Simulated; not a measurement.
# F3GeH3OSi: single points with varied inputs, part 2 of 2

Gaussian basis; the settings change from run to run.

### Step 7. wB97M-V/6-31G

Options: atoms shaken by 0.03 Å, high accuracy.

The input, in.yaml:

```yaml
crystal:
  periodic: [false, false, false]
  atoms:
    - {symbol: F, position_ang: [2.719990, -0.712025, -0.029060]}
    - {symbol: Ge, position_ang: [1.065934, -0.835352, -0.661303]}
    - {symbol: F, position_ang: [1.058395, 0.128019, -2.059539]}
    - {symbol: F, position_ang: [0.864567, -2.381612, -1.099069]}
    - {symbol: O, position_ang: [-0.004684, -0.384360, 0.572205]}
    - {symbol: Si, position_ang: [-1.125528, 0.798834, 0.784856]}
    - {symbol: H, position_ang: [-2.184952, 0.677583, -0.296842]}
    - {symbol: H, position_ang: [-0.532272, 2.206704, 0.619863]}
    - {symbol: H, position_ang: [-1.713911, 0.626766, 2.113290]}
basis:
  gaussian: {orbitals: 6-31G}
hamiltonian: {xc: {name: wB97M-V}}
accuracy: high
output: {forces: true}
```

Command:

```
dft run in.yaml --threads 4 --pin off --events-out ev --progress --plain --max-ram 11315MiB
```

What it wrote (excerpt; [...] marks lines left out):

```text
Functional definition: wB97M-V
  name "wB97M-V"
  cite "Mardirossian & Head-Gordon, J. Chem. Phys. 144, 214110 (2016) doi:10.1063/1.4952647"
  cite "Becke, J. Chem. Phys. 107, 8554 (1997) doi:10.1063/1.475007"
  cite "Vydrov & Van Voorhis, J. Chem. Phys. 133, 244103 (2010) doi:10.1063/1.3521275"
  # Of w^i u^j: cxij and so on, Table III.
[...]
  gx(w, u) = 1 - cx + cx01*u + cx10*w
  gss(w, u) = css00 + css04*u^4 + css10*w + css20*w^2 + css43*w^4*u^3
  gos(w, u) = cos00 + cos10*w + (cos20 + cos21*u)*w^2 + (cos60 + cos61*u)*w^6
[...]
      + integral(e_c_pw_mod_opposite_spin*gos(b97_w_opposite, b97_u_opposite)) + vv10(b, c)
1809 factors; integrals over basis functions are off by at most 5.6e-9 eV
387 factors; integrals over basis functions are off by at most 2.1e-9 eV
[...]
Total energy: -74626.68839171 eV, -2742.4802146092 hartree
Atom 0 at     2.719990    -0.712025    -0.029060 Å, force    -0.929774    -0.034781    -0.413780 eV/Å
Atom 1 at     1.065934    -0.835352    -0.661303 Å, force     2.979007     2.847298     2.501927 eV/Å
Atom 2 at     1.058395     0.128019    -2.059539 Å, force    -0.318748     0.882946    -1.005924 eV/Å
Atom 3 at     0.864567    -2.381612    -1.099069 Å, force    -0.717371    -4.468431    -1.364282 eV/Å
Atom 4 at    -0.004684    -0.384360     0.572205 Å, force     1.269297    -1.251164    -0.475954 eV/Å
Atom 5 at    -1.125528     0.798834     0.784856 Å, force    -2.290648     2.805312    -0.070347 eV/Å
Atom 6 at    -2.184952     0.677583    -0.296842 Å, force     0.251170    -0.043719     0.283453 eV/Å
Atom 7 at    -0.532272     2.206704     0.619863 Å, force    -0.088768    -0.692584     0.126611 eV/Å
Atom 8 at    -1.713911     0.626766     2.113290 Å, force    -0.154164    -0.044876     0.418295 eV/Å
Dipole moment:    -0.594237     0.334923     0.192588 e Å
```

Wall time 39 s (4 threads of Arm Neoverse V2, shared host); peak memory 0.71 GiB.

Largest force 4.821 eV/Å, dipole 3.40 D.

### Step 8. B3LYP5/def2-TZVP

This run has unrestricted orbitals, atoms shaken by 0.03 Å.

The input, in.yaml:

```yaml
crystal:
  periodic: [false, false, false]
  atoms:
    - {symbol: F, position_ang: [2.715115, -0.773779, -0.083699]}
    - {symbol: Ge, position_ang: [1.143209, -0.865246, -0.628520]}
    - {symbol: F, position_ang: [1.033090, 0.108989, -2.097776]}
    - {symbol: F, position_ang: [0.919301, -2.418922, -1.123805]}
    - {symbol: O, position_ang: [0.012152, -0.312260, 0.634225]}
    - {symbol: Si, position_ang: [-1.147761, 0.798972, 0.793661]}
    - {symbol: H, position_ang: [-2.169784, 0.674953, -0.257876]}
    - {symbol: H, position_ang: [-0.536121, 2.160007, 0.626086]}
    - {symbol: H, position_ang: [-1.723229, 0.591171, 2.103899]}
basis:
  gaussian: {orbitals: def2-TZVP}
magnetization: {spin_polarized: true, initial_magnetization: 0}
hamiltonian: {xc: {name: B3LYP5}}
output: {forces: true}
```

Launched as before.

What it wrote (excerpt; [...] marks lines left out):

```text
Functional definition: B3LYP5
  name "B3LYP5"
  cite "Stephens, Devlin, Chabalowski & Frisch, J. Phys. Chem. 98, 11623 (1994) doi:10.1021/j100096a001"
  cite "Becke, Phys. Rev. A 38, 3098 (1988) doi:10.1103/PhysRevA.38.3098"
  cite "Lee, Yang & Parr, Phys. Rev. B 37, 785 (1988) doi:10.1103/PhysRevB.37.785"
  cite "Vosko, Wilk & Nusair, Can. J. Phys. 58, 1200 (1980) doi:10.1139/p80-159"
[...]
1401 factors; their error is unknown
[...]
mean field -74644.88173400 eV, -2743.1488076065 hartree, gradient 2.4e-5 eV, S^2 0.000000; 0 other end points of the search recorded, 0 dependent functions left out
[...]
reference -74644.88198843 eV, -2743.1488169564 hartree; 42, 42 occupied and 185, 185 virtual orbitals, 1401 factors
Total energy: -74644.88198843 eV, -2743.1488169564 hartree
Atom 0 at     2.715115    -0.773779    -0.083699 Å, force     1.352627     0.179427     0.596222 eV/Å
Atom 1 at     1.143209    -0.865246    -0.628520 Å, force    -1.763901     3.182809    -0.088973 eV/Å
Atom 2 at     1.033090     0.108989    -2.097776 Å, force    -0.018643    -0.611400     1.206732 eV/Å
Atom 3 at     0.919301    -2.418922    -1.123805 Å, force    -0.542691    -2.191491    -0.510774 eV/Å
Atom 4 at     0.012152    -0.312260     0.634225 Å, force     2.092343    -1.754093    -1.387593 eV/Å
Atom 5 at    -1.147761     0.798972     0.793661 Å, force    -0.519870     1.582692    -0.493337 eV/Å
Atom 6 at    -2.169784     0.674953    -0.257876 Å, force    -0.172022    -0.135609    -0.086559 eV/Å
Atom 7 at    -0.536121     2.160007     0.626086 Å, force    -0.181798    -0.255586     0.216803 eV/Å
Atom 8 at    -1.723229     0.591171     2.103899 Å, force    -0.246045     0.003252     0.547480 eV/Å
Dipole moment:    -0.257888     0.072525     0.242412 e Å
```

It took 8.5 s on 4 threads of Arm Neoverse V2, shared host; peak memory 0.95 GiB.

Largest force 3.640 eV/Å, dipole 1.74 D, ⟨S²⟩ 0.000.

### Step 9. r2SCAN/6-31G*

Set apart from the defaults: a point charge of 0.50 e beside it, D3(BJ) dispersion.

The input, in.yaml:

```yaml
crystal:
  periodic: [false, false, false]
  atoms:
    - {symbol: F, position_ang: [2.718574, -0.752049, -0.074700]}
    - {symbol: Ge, position_ang: [1.120211, -0.847081, -0.638913]}
    - {symbol: F, position_ang: [0.995473, 0.123512, -2.033118]}
    - {symbol: F, position_ang: [0.833348, -2.457503, -1.093445]}
    - {symbol: O, position_ang: [0.016929, -0.350010, 0.571754]}
    - {symbol: Si, position_ang: [-1.148665, 0.814325, 0.763076]}
    - {symbol: H, position_ang: [-2.201558, 0.642151, -0.267011]}
    - {symbol: H, position_ang: [-0.537218, 2.159501, 0.636436]}
    - {symbol: H, position_ang: [-1.708493, 0.620854, 2.118819]}
basis:
  gaussian: {orbitals: "6-31G*", point_charges: [{charge: 0.50, position_ang: [5.520, -0.770, 0.028]}]}
hamiltonian: {xc: {name: r2SCAN}, dispersion: d3bj}
output: {forces: true}
```

Same command.

What it wrote (excerpt; [...] marks lines left out):

```text
Warning: the engine holds no damping parameters fitted to this dispersion correction and functional, so the run takes those fitted to r2scan beside the three-body term, which d3bj leaves out (hamiltonian.dispersion, under Limitations)
Functional definition: r2SCAN
  name "r2SCAN"
  cite "Furness, Kaplan, Ning, Perdew & Sun, J. Phys. Chem. Lett. 11, 8208 (2020) doi:10.1021/acs.jpclett.0c02405"
  cite "Furness, Kaplan, Ning, Perdew & Sun, J. Phys. Chem. Lett. 11, 9248 (2020) doi:10.1021/acs.jpclett.0c03077"
  parent r2scan
[...]
1216 factors; their error is unknown
[...]
mean field -74633.14464698 eV, -2742.7174776141 hartree, gradient 1.5e-5 eV, S^2 0.000000; 0 other end points of the search recorded, 0 dependent functions left out
[...]
reference -74633.14466209 eV, -2742.7174781693 hartree; 42, 42 occupied and 78, 78 virtual orbitals, 1216 factors
Total energy: -74633.19340466 eV, -2742.7192694258 hartree
Atom 0 at     2.718574    -0.752049    -0.074700 Å, force     0.770020     0.016892     0.174438 eV/Å
Atom 1 at     1.120211    -0.847081    -0.638913 Å, force    -0.854000     0.010244    -0.236956 eV/Å
Atom 2 at     0.995473     0.123512    -2.033118 Å, force     0.102183     0.139097    -0.135409 eV/Å
Atom 3 at     0.833348    -2.457503    -1.093445 Å, force     0.115275    -0.200610    -0.033884 eV/Å
Atom 4 at     0.016929    -0.350010     0.571754 Å, force     0.455445    -0.465744     0.255191 eV/Å
Atom 5 at    -1.148665     0.814325     0.763076 Å, force    -0.481190     0.431411    -0.013605 eV/Å
Atom 6 at    -2.201558     0.642151    -0.267011 Å, force    -0.016927     0.020801    -0.020650 eV/Å
Atom 7 at    -0.537218     2.159501     0.636436 Å, force     0.014532     0.049672    -0.007136 eV/Å
Atom 8 at    -1.708493     0.620854     2.118819 Å, force     0.005348     0.001603     0.020044 eV/Å
Dipole moment:    -0.449961     0.254565     0.168037 e Å
```

Wall time 3.2 s (4 threads of Arm Neoverse V2, shared host).

Largest force 0.886 eV/Å, dipole 2.61 D.

### Step 10. MP2/def2-TZVPP

This run has atoms shaken by 0.15 Å, correlated electrons set to all.

The input, in.yaml:

```yaml
crystal:
  periodic: [false, false, false]
  atoms:
    - {symbol: F, position_ang: [2.481410, -0.602228, 0.191071]}
    - {symbol: Ge, position_ang: [1.203821, -1.024820, -0.703654]}
    - {symbol: F, position_ang: [1.053402, -0.075492, -1.783329]}
    - {symbol: F, position_ang: [0.859119, -2.407064, -1.095974]}
    - {symbol: O, position_ang: [-0.051986, -0.453884, 0.674626]}
    - {symbol: Si, position_ang: [-0.911372, 0.867999, 0.662899]}
    - {symbol: H, position_ang: [-2.296260, 0.577857, -0.334959]}
    - {symbol: H, position_ang: [-0.385682, 2.290801, 0.463640]}
    - {symbol: H, position_ang: [-1.603731, 0.623765, 1.964299]}
basis:
  gaussian: {orbitals: def2-TZVPP}
hamiltonian: {xc: {name: HF}}
correlation: {method: mp2, electrons: all}
output: {forces: true}
```

Launched as before.

What it wrote (excerpt; [...] marks lines left out):

```text
Functional definition: HF
  name "HF"
  cite "Fock, Z. Phys. 61, 126 (1930) doi:10.1007/BF01340294"
  parent pbe
[...]
1612 factors; integrals over basis functions are off by at most 1.3e-3 eV
[...]
mean field -74543.97511656 eV, -2739.4405578123 hartree, gradient 1.3e-6 eV, S^2 0.000000; 0 other end points of the search recorded, 0 dependent functions left out
reference -74543.97511656 eV, -2739.4405578123 hartree; 42, 42 occupied and 214, 214 virtual orbitals, 1612 factors
second order -46.59441965 eV of doubles, -0.00000000 eV of singles
[...]
Total energy: -74590.56953620 eV, -2741.1528711515 hartree
Atom 0 at     2.481410    -0.602228     0.191071 Å, force     3.747827     0.142214     1.533913 eV/Å
Atom 1 at     1.203821    -1.024820    -0.703654 Å, force    -0.868934     2.450516    18.258496 eV/Å
Atom 2 at     1.053402    -0.075492    -1.783329 Å, force    -1.607429    11.722224   -14.021200 eV/Å
Atom 3 at     0.859119    -2.407064    -1.095974 Å, force    -2.632076   -13.223834    -3.562603 eV/Å
Atom 4 at    -0.051986    -0.453884     0.674626 Å, force     3.645261    -2.524189    -2.989057 eV/Å
Atom 5 at    -0.911372     0.867999     0.662899 Å, force    -4.873416     0.758036    -0.202276 eV/Å
Atom 6 at    -2.296260     0.577857    -0.334959 Å, force     2.333204     0.834384     1.024151 eV/Å
Atom 7 at    -0.385682     2.290801     0.463640 Å, force     0.006408    -1.105145     0.006760 eV/Å
Atom 8 at    -1.603731     0.623765     1.964299 Å, force     0.249156     0.945794    -0.048184 eV/Å
Dipole moment:     0.501871    -0.225758    -0.456638 e Å
```

Wall time 23 s (4 threads of Arm Neoverse V2, shared host); peak memory 0.89 GiB.

Largest force 18.443 eV/Å, dipole 3.43 D.

### Step 11. The runs in one table

```
             level  charge  multiplicity               geometry  functions  energy (eV)   time
  BLYP/aug-cc-pVDZ       0             3                 shaken        182   -74640.549  5.5 s
wB97M-V/def2-TZVPP       0             1                 shaken        256   -74645.900   15 s
     B97/def2-SVPD       0             1                relaxed        178   -74622.491  3.7 s
  RPBE/aug-cc-pVTZ       0             1                 shaken        362   -74640.137  3.4 s
  LC-wPBE/def2-SVP      -1             2                relaxed        121   -74612.509  3.9 s
     wB97M-V/6-31G       0             1                 shaken         84   -74626.688   39 s
  B3LYP5/def2-TZVP       0             1                 shaken        227   -74644.882  8.5 s
     r2SCAN/6-31G*       0             1  relaxed, point charge        120   -74633.193  3.2 s
    MP2/def2-TZVPP       0             1                 shaken        256   -74590.570   23 s
```

### Step 12. What came out

The summary covers parts 1 to 2.

| quantity | value |
| --- | --- |
| runs | 9 |
| quickest | r2SCAN/6-31G*, 3.2 s |
| slowest | wB97M-V/6-31G, 39 s |

**Reading.** The runs differ in state or geometry as well as level, so their energies can't be set against each other. wB97M-V/6-31G took 12 times as long as r2SCAN/6-31G*. The jobs differ in tasks and options as well as level. At the PBE0-D4/def2-TZVP geometry and in the same state, the sound runs without point charges leave forces up to 1.09 eV/Å (B97/def2-SVPD), against 18.4 eV/Å where the atoms were moved.
